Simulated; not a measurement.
# ScIr2: a trial structure relaxed, part 3 of 3

Aim: relax ScIr2 from this start, AlB2 type (P6/mmm, No. 191), and see where it ends.

DFT PBE, scalar-relativistic, plane waves, PAW. The steps go on from the part before.

## (5) Full relaxation (candidate A)

input.yaml reads:

```yaml
crystal:
  lattice:
    - [4.3881101006, 0.0, 0.0]
    - [-2.1940550503, 3.8002148217, 0.0]
    - [0.0, 0.0, 3.0161185839]
  atoms:
    - { symbol: Sc, position: [0.0, 0.0, 0.0] }
    - { symbol: Ir, position: [0.3333333333, 0.6666666667, 0.5] }
    - { symbol: Ir, position: [0.6666666667, 0.3333333333, 0.5] }
basis:
  ecutwfc: 420
kpoints:
  mp_grid: { grid: [12, 12, 16] }
hamiltonian:
  xc: pbe
scf:
  occupations: { method: gaussian, width: 0.1 }
output:
  forces: true
  stress: true
  eigenvalues: true
  write_density: true
  write_potential: true
  elf: true
  volumetric_format: npy
relax:
  adjacent_minimum: "off"
  f_tol: 0.01
  max_steps: 80
  cell: { stress_tol: 0.05 }
```

On the command line:

```console
dft run input.yaml --threads 1 --pin off --max-ram 2560MiB --backend cpu --events-out ev --progress --plain --runs-dir out
```

Log:

```text
Warning: RAYON_NUM_THREADS=1 ignored (pool sized by the plan → 1); use --threads N
Engine: dft, x86_64-unknown-linux-gnu
Pseudopotentials: kind: paw
Pseudopotential: Sc, paw, valence charge 11, recommended cutoff 420 eV (normal), Sc.paw
Pseudopotential: Ir, paw, valence charge 17, recommended cutoff 420 eV (normal), Ir.paw
Functional definition: PBE
  parameter kappa = 0.804
  parameter beta = 0.06672455060314922
  exchange = pbe_x(kappa = kappa, mu = beta*pi^2/3)
  correlation = pbe_c(beta = beta)
Crystal: 3 atoms, lattice volume = 50.296 Å³
Basis set: ecut = 420 eV, 965 PW (Γ), exchange–correlation on 60×60×48 points (8 copies of the dense FFT grid, shifted against one another)
Bands: 27, of which v1, the nominal top of the filled ones, is band 23 counted from 1 (22 counted from 0)
Symmetry: 24 space group operations
Space group: P6/mmm (ITA 191), of the structure as read, at distance tolerance 3.7e-5 Å
k-points: 171 of 2304
Non-local potential: Sc, projectors of the file, l = 0: 3, l = 1: 2, l = 2: 3, l = 3: 1
Non-local potential: Ir, projectors of the file, l = 0: 3, l = 1: 2, l = 2: 2, l = 3: 1
PAW form: soft (Blöchl's): semilocal exchange-correlation on the pseudo side does not see the compensation charge
PAW one-centre angular grid: Sc, 590 points (default); XC on 64 Gauss nodes
PAW one-centre angular grid: Ir, 590 points (default); XC on 64 Gauss nodes
Initial density: superposition of atomic densities (neutral atoms: chi_scale 0, normalization atom), corrected by the library's trained network
Initial wavefunctions: pseudopotential atomic-orbital guess
Functional: x = pbe(κ = 0.804, μ = 0.2195149727645171), c = pbe(β = 0.06672455060314922)
SCF iter   1: F=—  HF=-26008.105804 eV  |F-HF|=—  |Δ(HF+E_count)|=         —  Δρ=1.01e-2  dr2=2.67e-2  ethr=1.77e-3  ⟨swp⟩=3.8  Hψ=15481  notcnv=0
preconditioner: auto → Kerker (q_TF=auto, 2.678 Å⁻¹)  [metal: Δε(μ)=0.016 eV  Ē_g=4.886 eV  σ=0.100 eV  W_gap=0.09  n_scr=20 (ndim 8)  ℏωp=24.0 eV  f_vac=0.000  D(μ)=1.87/eV (n_scr^D=8)]
SCF iter   2: F=—  HF=-26008.102597 eV  |F-HF|=—  |Δ(HF+E_count)|=   3.21e-3  Δρ=5.38e-3  dr2=8.06e-3  ethr=5.93e-5  ⟨swp⟩=1.1  Hψ=6034  notcnv=0
SCF iter   3: F=—  HF=-26008.100958 eV  |F-HF|=—  |Δ(HF+E_count)|=   1.64e-3  Δρ=7.00e-4  dr2=1.70e-4  ethr=1.79e-5  ⟨swp⟩=2.7  Hψ=7936  notcnv=0
SCF iter   4: F=—  HF=-26008.100955 eV  |F-HF|=—  |Δ(HF+E_count)|=   3.08e-6  Δρ=1.55e-4  dr2=1.18e-5  ethr=3.77e-7  ⟨swp⟩=1.6  Hψ=5390  notcnv=0
SCF iter   5: F=—  HF=-26008.100947 eV  |F-HF|=—  |Δ(HF+E_count)|=   8.13e-6  Δρ=3.76e-5  dr2=6.10e-7  ethr=2.62e-8  ⟨swp⟩=1.4  Hψ=4975  notcnv=0
SCF iter   6: F=-26008.100947 eV  HF=-26008.100947 eV  |F-HF|=1.10e-8  |Δ(HF+E_count)|=   1.20e-7  Δρ=7.43e-6  dr2=3.38e-8  ethr=2.22e-10  ⟨swp⟩=8.4  Hψ=29071  notcnv=0
SCF 1 converged in 6 iterations: F = -26008.100947 eV  dr2 = 3.38e-8
relax step   1: F+E_penalty+E_count = -26008.10094690 eV  Δ(F+E_penalty+E_count) = +0.000e0 eV  max|allowed force component| = 7.401e-17 eV/Å  Δτ_max = 0.0000 Å  P = -0.181 GPa  Ω = 50.296 Å³  (6 SCF iters, dr2 threshold 1.00e-7 eV, accepted)
Crystal: 3 atoms, lattice volume = 49.449 Å³
Basis set: ecut = 420 eV, 987 PW (Γ), exchange–correlation on 60×60×48 points (8 copies of the dense FFT grid, shifted against one another)
Initial density: handed on by an earlier stage of this run
Initial wavefunctions: those handed on with the density
iter 1 solved again at ethr=9.13e-5 eV; its pass at ethr=3.10e-3 eV (dr2=4.11e-2 eV) is discarded
SCF iter   1: F=—  HF=-26008.107112 eV  |F-HF|=—  |Δ(HF+E_count)|=         —  Δρ=6.26e-3  dr2=4.11e-2  ethr=9.13e-5  ⟨swp⟩=1.0  Hψ=24798  notcnv=0
preconditioner: auto → none  [metal: Δε(μ)=0.008 eV  Ē_g=4.911 eV  σ=0.100 eV  W_gap=0.05  n_scr=8 (ndim 8)  ℏωp=24.2 eV  f_vac=0.000  D(μ)=1.99/eV (n_scr^D=8)]
SCF iter   2: F=—  HF=-26008.102204 eV  |F-HF|=—  |Δ(HF+E_count)|=   4.91e-3  Δρ=1.93e-3  dr2=3.29e-3  ethr=9.13e-5  ⟨swp⟩=1.7  Hψ=4833  notcnv=0
SCF iter   3: F=—  HF=-26008.101662 eV  |F-HF|=—  |Δ(HF+E_count)|=   5.43e-4  Δρ=4.78e-4  dr2=1.49e-4  ethr=7.31e-6  ⟨swp⟩=2.0  Hψ=5059  notcnv=0
SCF iter   4: F=—  HF=-26008.101649 eV  |F-HF|=—  |Δ(HF+E_count)|=   1.28e-5  Δρ=1.19e-4  dr2=2.72e-6  ethr=3.32e-7  ⟨swp⟩=2.1  Hψ=5778  notcnv=0
iter 5 did not close the SCF: its close was put off for the readings that it lacked (scf_convergence_deferred on its scf_iter line)
SCF iter   5: F=-26008.101649 eV  HF=-26008.101649 eV  |F-HF|=1.45e-7  |Δ(HF+E_count)|=   5.25e-7  Δρ=2.02e-5  dr2=2.05e-7  ethr=6.05e-9  ⟨swp⟩=2.0  Hψ=6882  notcnv=0
SCF iter   6: F=-26008.101649 eV  HF=-26008.101649 eV  |F-HF|=2.76e-9  |Δ(HF+E_count)|=   3.01e-8  Δρ=4.59e-6  dr2=7.72e-9  ethr=4.55e-10  ⟨swp⟩=5.5  Hψ=27249  notcnv=0
SCF 2 converged in 6 iterations: F = -26008.101649 eV  dr2 = 7.72e-9
relax step   2: F+E_penalty+E_count = -26008.10164928 eV  Δ(F+E_penalty+E_count) = -7.024e-4 eV  max|allowed force component| = 7.401e-17 eV/Å  Δτ_max = 0.0000 Å  P = +1.219 GPa  Ω = 49.449 Å³  energy of the carried Pulay correction = +2.248e-4 eV  (6 SCF iters, dr2 threshold 3.00e-7 eV, accepted)
Crystal: 3 atoms, lattice volume = 50.036 Å³
iter 1 solved again at ethr=2.93e-5 eV; its pass at ethr=3.10e-3 eV (dr2=1.32e-2 eV) is discarded
SCF iter   1: F=—  HF=-26008.109022 eV  |F-HF|=—  |Δ(HF+E_count)|=         —  Δρ=3.68e-3  dr2=1.46e-2  ethr=2.93e-5  ⟨swp⟩=1.2  Hψ=22058  notcnv=0
preconditioner: auto → Kerker (q_TF=auto, 2.680 Å⁻¹)  [metal: Δε(μ)=0.019 eV  Ē_g=4.936 eV  σ=0.100 eV  W_gap=0.10  n_scr=20 (ndim 8)  ℏωp=24.1 eV  f_vac=0.000  D(μ)=1.77/eV (n_scr^D=8)]
SCF iter   2: F=—  HF=-26008.107513 eV  |F-HF|=—  |Δ(HF+E_count)|=   1.51e-3  Δρ=1.71e-3  dr2=3.48e-3  ethr=2.93e-5  ⟨swp⟩=1.3  Hψ=4675  notcnv=0
SCF iter   3: F=—  HF=-26008.106997 eV  |F-HF|=—  |Δ(HF+E_count)|=   5.17e-4  Δρ=2.72e-4  dr2=6.47e-5  ethr=7.74e-6  ⟨swp⟩=1.9  Hψ=5081  notcnv=0
SCF iter   4: F=—  HF=-26008.106980 eV  |F-HF|=—  |Δ(HF+E_count)|=   1.65e-5  Δρ=4.44e-5  dr2=7.44e-7  ethr=1.44e-7  ⟨swp⟩=2.1  Hψ=6007  notcnv=0
iter 5 did not close the SCF: its close was put off for the readings that it lacked (scf_convergence_deferred on its scf_iter line)
SCF iter   5: F=-26008.106980 eV  HF=-26008.106980 eV  |F-HF|=1.67e-8  |Δ(HF+E_count)|=   4.73e-8  Δρ=8.69e-6  dr2=4.53e-8  ethr=1.65e-9  ⟨swp⟩=2.3  Hψ=6393  notcnv=0
SCF iter   6: F=-26008.106980 eV  HF=-26008.106980 eV  |F-HF|=3.82e-10  |Δ(HF+E_count)|=  3.82e-10  Δρ=1.87e-6  dr2=1.49e-9  ethr=1.01e-10  ⟨swp⟩=4.5  Hψ=24630  notcnv=0
the search or the solves at the SCF's close seem to have found levels that the self-consistency loop had missed (the run counts 2). By its estimate they hold under 1e-12 electrons; where the run keeps them, the occupations were computed again with them
SCF 3 converged in 6 iterations: F = -26008.106980 eV  dr2 = 1.49e-9
relax step   3: F+E_penalty+E_count = -26008.10698028 eV  Δ(F+E_penalty+E_count) = -5.331e-3 eV  max|allowed force component| = 2.591e-16 eV/Å  Δτ_max = 0.0000 Å  P = -0.262 GPa  Ω = 50.036 Å³  energy of the carried Pulay correction = +4.783e-5 eV  (6 SCF iters, dr2 threshold 3.00e-7 eV, accepted)
Crystal: 3 atoms, lattice volume = 49.965 Å³
Basis set: ecut = 420 eV, 963 PW (Γ), exchange–correlation on 60×60×48 points (8 copies of the dense FFT grid, shifted against one another)
iter 1 solved again at ethr=2.45e-7 eV; its pass at ethr=3.10e-3 eV (dr2=1.10e-4 eV) is discarded
SCF iter   1: F=—  HF=-26008.107085 eV  |F-HF|=—  |Δ(HF+E_count)|=         —  Δρ=3.16e-4  dr2=1.10e-4  ethr=2.45e-7  ⟨swp⟩=2.2  Hψ=21004  notcnv=0
preconditioner: auto → Kerker (q_TF=auto, 2.681 Å⁻¹)  [metal: Δε(μ)=0.004 eV  Ē_g=4.915 eV  σ=0.100 eV  W_gap=0.02  n_scr=20 (ndim 8)  ℏωp=24.1 eV  f_vac=0.000  D(μ)=1.88/eV (n_scr^D=8)]
SCF iter   2: F=—  HF=-26008.107070 eV  |F-HF|=—  |Δ(HF+E_count)|=   1.46e-5  Δρ=1.39e-4  dr2=2.41e-5  ethr=2.45e-7  ⟨swp⟩=1.3  Hψ=4673  notcnv=0
SCF iter   3: F=—  HF=-26008.107066 eV  |F-HF|=—  |Δ(HF+E_count)|=   3.73e-6  Δρ=2.65e-5  dr2=8.98e-7  ethr=5.36e-8  ⟨swp⟩=1.8  Hψ=4844  notcnv=0
iter 4 did not close the SCF: its close was put off for the readings that it lacked (scf_convergence_deferred on its scf_iter line)
SCF iter   4: F=-26008.107066 eV  HF=-26008.107066 eV  |F-HF|=4.05e-9  |Δ(HF+E_count)|=   2.21e-7  Δρ=5.71e-6  dr2=1.10e-8  ethr=2.00e-9  ⟨swp⟩=1.9  Hψ=4905  notcnv=0
iter 5 did not close the SCF: its close was put off for the readings that it lacked (scf_convergence_deferred on its scf_iter line)
SCF iter   5: F=-26008.107066 eV  HF=-26008.107066 eV  |F-HF|=1.20e-9  |Δ(HF+E_count)|=   2.23e-9  Δρ=1.24e-6  dr2=1.54e-9  ethr=2.45e-11  ⟨swp⟩=2.0  Hψ=6386  notcnv=0
SCF iter   6: F=-26008.107066 eV  HF=-26008.107066 eV  |F-HF|=1.46e-11  |Δ(HF+E_count)|=  1.86e-10  Δρ=2.56e-7  dr2=2.97e-11  ethr=3.41e-12  ⟨swp⟩=3.8  Hψ=20504  notcnv=0
the search or the solves at the SCF's close seem to have found levels that the self-consistency loop had missed (the run counts 1). By its estimate they hold under 1e-12 electrons; where the run keeps them, the occupations were computed again with them
SCF 4 converged in 6 iterations: F = -26008.107066 eV  dr2 = 2.97e-11
relax step   4: F+E_penalty+E_count = -26008.10706612 eV  Δ(F+E_penalty+E_count) = -8.583e-5 eV  max|allowed force component| = 7.401e-17 eV/Å  Δτ_max = 0.0000 Å  P = -0.012 GPa  Ω = 49.965 Å³  energy of the carried Pulay correction = +7.272e-5 eV  (6 SCF iters, dr2 threshold 1.73e-7 eV, accepted)
Basis set: ecut = 420 eV, 963 PW (Γ), exchange–correlation on 60×60×40 points (8 copies of the dense FFT grid, shifted against one another)
Initial wavefunctions: pseudopotential atomic-orbital guess (no wavefunctions were taken with the density)
iter 1 solved again at ethr=5.20e-8 eV; its pass at ethr=3.10e-3 eV (dr2=2.34e-5 eV) is discarded
SCF iter   1: F=—  HF=-26008.107008 eV  |F-HF|=—  |Δ(HF+E_count)|=         —  Δρ=3.00e-5  dr2=5.98e-8  ethr=5.20e-8  ⟨swp⟩=3.0  Hψ=27858  notcnv=0
preconditioner: auto → Kerker (q_TF=auto, 2.681 Å⁻¹)  [metal: Δε(μ)=0.009 eV  Ē_g=4.917 eV  σ=0.100 eV  W_gap=0.05  n_scr=20 (ndim 8)  ℏωp=24.1 eV  f_vac=0.000  D(μ)=1.87/eV (n_scr^D=8)]
SCF iter   2: F=—  HF=-26008.106983 eV  |F-HF|=—  |Δ(HF+E_count)|=   2.51e-5  Δρ=1.57e-5  dr2=1.58e-8  ethr=1.33e-10  ⟨swp⟩=2.2  Hψ=8034  notcnv=0
SCF iter   3: F=—  HF=-26008.106983 eV  |F-HF|=—  |Δ(HF+E_count)|=   1.50e-8  Δρ=9.52e-7  dr2=1.84e-10  ethr=3.50e-11  ⟨swp⟩=2.2  Hψ=8223  notcnv=0
iter 4 did not close the SCF: its close was put off for the readings that it lacked (scf_convergence_deferred on its scf_iter line)
SCF iter   4: F=-26008.106983 eV  HF=-26008.106983 eV  |F-HF|=1.09e-11  |Δ(HF+E_count)|=  4.37e-11  Δρ=2.15e-7  dr2=4.70e-12  ethr=1.00e-12  ⟨swp⟩=2.4  Hψ=7830  notcnv=0
iter 5 did not close the SCF: its close was put off for the readings that it lacked (scf_convergence_deferred on its scf_iter line)
SCF iter   5: F=-26008.106983 eV  HF=-26008.106983 eV  |F-HF|=1.46e-11  |Δ(HF+E_count)|=    0.00e0  Δρ=3.87e-8  dr2=3.32e-13  ethr=1.00e-12  ⟨swp⟩=1.0  Hψ=4617  notcnv=0
iter 6 did not close the SCF: its close was put off for the readings that it lacked (scf_convergence_deferred on its scf_iter line)
SCF iter   6: F=-26008.106983 eV  HF=-26008.106983 eV  |F-HF|=0.00e0  |Δ(HF+E_count)|=  7.28e-12  Δρ=9.70e-9  dr2=3.74e-14  ethr=1.00e-12  ⟨swp⟩=1.0  Hψ=4617  notcnv=0
iter 7 did not close the SCF: its close was put off for the readings that it lacked (scf_convergence_deferred on its scf_iter line)
SCF iter   7: F=-26008.106983 eV  HF=-26008.106983 eV  |F-HF|=1.09e-11  |Δ(HF+E_count)|=  1.82e-11  Δρ=2.01e-9  dr2=3.00e-15  ethr=1.00e-12  ⟨swp⟩=1.0  Hψ=4617  notcnv=0
SCF iter   8: F=-26008.106983 eV  HF=-26008.106983 eV  |F-HF|=3.64e-12  |Δ(HF+E_count)|=  2.55e-11  Δρ=3.31e-10  dr2=4.81e-17  ethr=1.00e-12  ⟨swp⟩=2.0  Hψ=11647  notcnv=0
SCF 5 converged in 8 iterations: F = -26008.106983 eV  dr2 = 4.81e-17
relax step   5: F+E_penalty+E_count = -26008.10698338 eV  Δ(F+E_penalty+E_count) = +8.274e-5 eV  max|allowed force component| = 7.401e-17 eV/Å  Δτ_max = 0.0000 Å  P = -0.011 GPa  Ω = 49.965 Å³  stress off target by 1.08e-2 GPa  SCF on the basis re-selected at this cell (its energy is not comparable with the rows above)  (8 SCF iters)
basis re-selected at this cell: Δ(F+E_penalty+E_count) = +8.274e-5 eV, ΔP = +0.001 GPa vs the last step (what re-selecting the basis moved, of the pressure what is left beyond the Pulay correction that the steps carried, after the strain that the cell walked since its last selection, with what the two solves' SCF thresholds leave and, on support functions, any second-order correction that the steps lacked; it is no measure of the basis error at this ecutwfc). The dense FFT grid was sized anew with the basis: this SCF ran on 30×30×20 points, the steps before it on 30×30×24, so part of this shift can come from that change (see relax.cell in the input reference). This SCF's stress stands 1.08e-2 GPa from its target on what of the cell is left free (relax.cell.stress_tol is 5.00e-2 GPa) and its largest allowed force component is 7.40e-17 eV/Å (relax.f_tol is 1.00e-2 eV/Å): within both
SCF converged after 8 iterations
Free energy (F): -26008.106983 eV
Harris-Foulkes:  -26008.106983 eV  (|F-HF|=3.64e-12)
Internal energy: -26008.097628 eV  (E = F + TS)
E sigma→0 (E₀):  -26008.102306 eV
Entropy (-TS):   -0.009355 eV (-3.118 meV/atom)
Fermi energy:    18.905041 eV
--- Per-component energies (eV) ---
  E_band       = -439.527013
  E_kinetic    = 1506.965344
  E_local      = -3433.059943  (includes V_loc(G=0)·N_el)
  E_nonlocal   = 228.693106
  E_hartree    = 1283.824501
  E_xc         = -640.678034
  E_vxc        = -729.838639  (∫ρ·V_xc dr)
  E_paw        = -19402.300813  (= ΣΔE_a)
  E_vpaw       = -579.936024  (= ΣTr[D̂ρ^β])
  E_aug_tail   = 0.000141  (compensation charges beyond the density's cutoff)
  E_ewald      = -5551.541930
  E_smearing   = -0.009355  (= −TS)
  E_closure    = -0.000000  (closes the sum)
  Σ components = -26008.106983   (vs F -26008.106983, Δ=0.00e0)
--- Forces (eV/Å), atoms counted from 1 ---
  atom   1  Sc    -0.00000000     0.00000000     0.00000000
  atom   2  Ir     0.00000000    -0.00000000     0.00000000
  atom   3  Ir    -0.00000000     0.00000000     0.00000000
  max |Σ_I F_I| component: 1.85e-17 eV/Å
--- Stress (GPa, compression-positive) ---
       -0.010805      -0.000000       0.000000
        0.000000      -0.010805       0.000000
        0.000000       0.000000      -0.010501
  P = ⅓ Tr σ = -0.0107 GPa (-0.107 kbar)
--- Band table (eV; the first three rows and the last of 171) ---
  k-point 0: bands = ["-73.2019", "-73.1220", "-30.4486", "-30.4213", "-30.4213", "-29.8885", "-29.8885", "-29.8358", "-29.7183", "-9.0574", "-9.0574", "-8.9090", "10.3626", "13.8366", "15.4938", "15.4938", "15.6441", "15.6441", "15.7674", "16.7523", "16.7523", "18.3916", "18.3916", "19.4603", "19.4603", "19.5585", "22.7112"]
  k-point 1: bands = ["-73.2017", "-73.1218", "-30.4471", "-30.4207", "-30.4207", "-29.8880", "-29.8880", "-29.8411", "-29.7239", "-9.0551", "-9.0551", "-8.9293", "10.4438", "13.9025", "15.4736", "15.4736", "15.6107", "15.6107", "15.8881", "16.6218", "16.6218", "18.3437", "18.3437", "19.6479", "19.6547", "19.6547", "22.6826"]
  k-point 2: bands = ["-73.2011", "-73.1212", "-30.4428", "-30.4189", "-30.4189", "-29.8867", "-29.8867", "-29.8560", "-29.7397", "-9.0487", "-9.0487", "-8.9869", "10.6787", "14.0965", "15.4159", "15.4159", "15.4783", "15.4783", "16.2451", "16.3723", "16.3723", "18.2102", "18.2102", "19.9087", "20.1258", "20.1258", "22.6088"]
  k-point 170: bands = ["-73.1564", "-73.1564", "-30.4671", "-30.3866", "-30.1434", "-30.1434", "-29.9298", "-29.9298", "-29.8120", "-9.4124", "-9.0037", "-9.0037", "13.4824", "13.8046", "14.5095", "14.5095", "15.2083", "15.2083", "16.8610", "16.8610", "18.2598", "19.8336", "19.8336", "20.3405", "20.5136", "20.5136", "20.6286"]
--- Relaxed structure (4 steps of the walk, 4 accepted, 1 SCFs on fresh bases) ---
  F+E_penalty+E_count = -26008.10698338 eV   max|allowed force component| = 7.401e-17 eV/Å   (the final SCF, on the basis selected at the relaxed cell)
  cell:  # Å, volume = 49.9651 Å³
    - [4.404171953582214, 2.2894964588174788e-34, 0.0]
    - [-2.202085976791107, 3.8141247944371366, 0.0]
    - [0.0, 0.0, 2.9744541758015934]
  atoms:
    - { symbol: Sc, position: [-5.081394174247054e-35, 4.2232918285391724e-35, 0.0] }
    - { symbol: Ir, position: [0.3333333333333333, 0.6666666666666666, 0.5] }
    - { symbol: Ir, position: [0.6666666666666666, 0.3333333333333333, 0.5] }
```

It took 64 s on 1 thread of Intel Xeon Platinum 8375C at 2.90GHz (Ice Lake), shared host; peak memory 0.52 GiB.

The steps of the relaxation:

```
step  E - E(step 1) (eV/cell)  largest force component (eV/Å)  pressure (GPa)  volume (Å³)
   1                   0.0000                          0.0000           -0.18        50.30
   2                  -0.0007                          0.0000            1.22        49.45
   3                  -0.0060                          0.0000           -0.26        50.04
   4                  -0.0061                          0.0000           -0.01        49.97
   5                  -0.0060                          0.0000           -0.01        49.97
```

Step 1 is the start. Step 5 repeats the geometry before it on a plane-wave basis chosen anew for that cell, so its energy need not be comparable with the rows above.

|  | before | after | change |
| --- | --- | --- | --- |
| a (Å) | 4.388 | 4.404 | +0.4 % |
| b (Å) | 4.388 | 4.404 | +0.4 % |
| c (Å) | 3.016 | 2.974 | -1.4 % |
| volume (Å³/atom) | 16.77 | 16.66 | -0.7 % |
| shortest distance (Å) | 2.533 | 2.543 | +0.4 % |
| space group (0.01 Å) | P6/mmm | P6/mmm | same |

The run keeps the 24 symmetry operations of the start, so it could not have lowered the symmetry.

Density in a lattice plane of the grid's cell (edges 4.40 and 4.40 Å, at 0.500 of the third edge), which holds Ir.

Ten even steps from ' ' (0.12 e/Å³) to '@' (9.01 e/Å³):
```
                                                
                  ........                      
              ..::::----::..                    
            ..--++****++--::                    
          ::==**%%@@%%**==::                    
        ..==##@@@@@@@@**--..                    
      ..--**%%@@@@@@%%++::..                    
      ..==##%%@@@@##++::..                      
    ..::==**####**==::..        ............    
      ..::--====--....      ....--====--::..    
      ............        ..::==**####**==::..  
                        ..::++##@@@@%%##==..    
                      ..::++%%@@@@@@%%**--..    
                      ..--**@@@@@@@@##==..      
                      ::==**%%@@%%**==::        
                      ::--++****++--..          
                      ..::----::::..            
                        ........                
                                                
                                                
```
Columns run along the first of these edges and rows up along the second, over one cell in 24 and 20 even steps from the bottom left corner. Atoms in the plane (fractional): Ir at (0.33, 0.67), Ir at (0.67, 0.33).

ELF in the same plane.

Ten even steps from ' ' (0.07) to '@' (0.66):
```
    ::--++++++++================++++++++--..    
..::--==++====--====++++====----==++++==--::....
--==++====----==**######**++------==++====--::::
++++++==----++%%@@@@@@@@%%**==--==++++++========
**++==--==**%%@@@@%%@@@@%%**==--==++**++++++++++
**++----**%%@@%%****%%@@%%++--==++++++++====++++
++==--++%%@@%%**++##@@@@**====++++====------==++
++====**%%@@@@%%%%@@@@##++========------------==
++====**%%@@@@@@@@%%**++==========++++++++==--==
++====++##%%%%%%##++==========++##%%%%%%##++====
++==--==++++++++==========++**%%@@@@@@@@%%**====
++==------------========++##@@@@%%%%@@@@%%**====
++++==------====++++====**@@@@##++**%%@@%%++--==
**++++====++++++++==--++%%@@%%****%%@@%%**----++
**++++++++++**++==--==**%%@@@@%%@@@@%%**==--==++
++========++++++==--==**%%@@@@@@@@%%++----==++++
--::::--====++==------++**######**==----====++==
......::--==++++==----====++++====--====++==--::
      ..--++++++++================++++++++--::  
      ::==++****++++++++++++++++++****++==::    
```
Columns run along the first of these edges and rows up along the second, over one cell in 24 and 20 even steps from the bottom left corner. Atoms in the plane (fractional): Ir at (0.33, 0.67), Ir at (0.67, 0.33).

Both are smooth fields of the valence electrons: close to the nuclei they are not physical.

## (6) Results

This closing draws on all 3 parts.

Formation energies count from the elements, computed with the same settings in runs not shown here.

Rows marked E are candidates relaxed earlier by the same steps.

```
candidate                                                 start  space group at the end  atoms  volume (Å³/atom)  energy above the lowest (meV/atom)  gap on the mesh (eV)  formation energy (eV/atom)
       E1  structure reported for this formula (Fd-3m, No. 227)                   Fd-3m      6             16.91                                 0.0                  0.00                      -0.740
        A                           AlB2 type (P6/mmm, No. 191)                  P6/mmm      3             16.66                               184.3                  0.00                      -0.556
```

**Reading.** E1 (Fd-3m) is lowest, 184 meV/atom under A. Other structures, not tried here, may lie lower. With -0.74 eV/atom the lowest lies under the elements, which doesn't yet make it stable against other compounds of them. Spin-orbit coupling is left out for Ir.
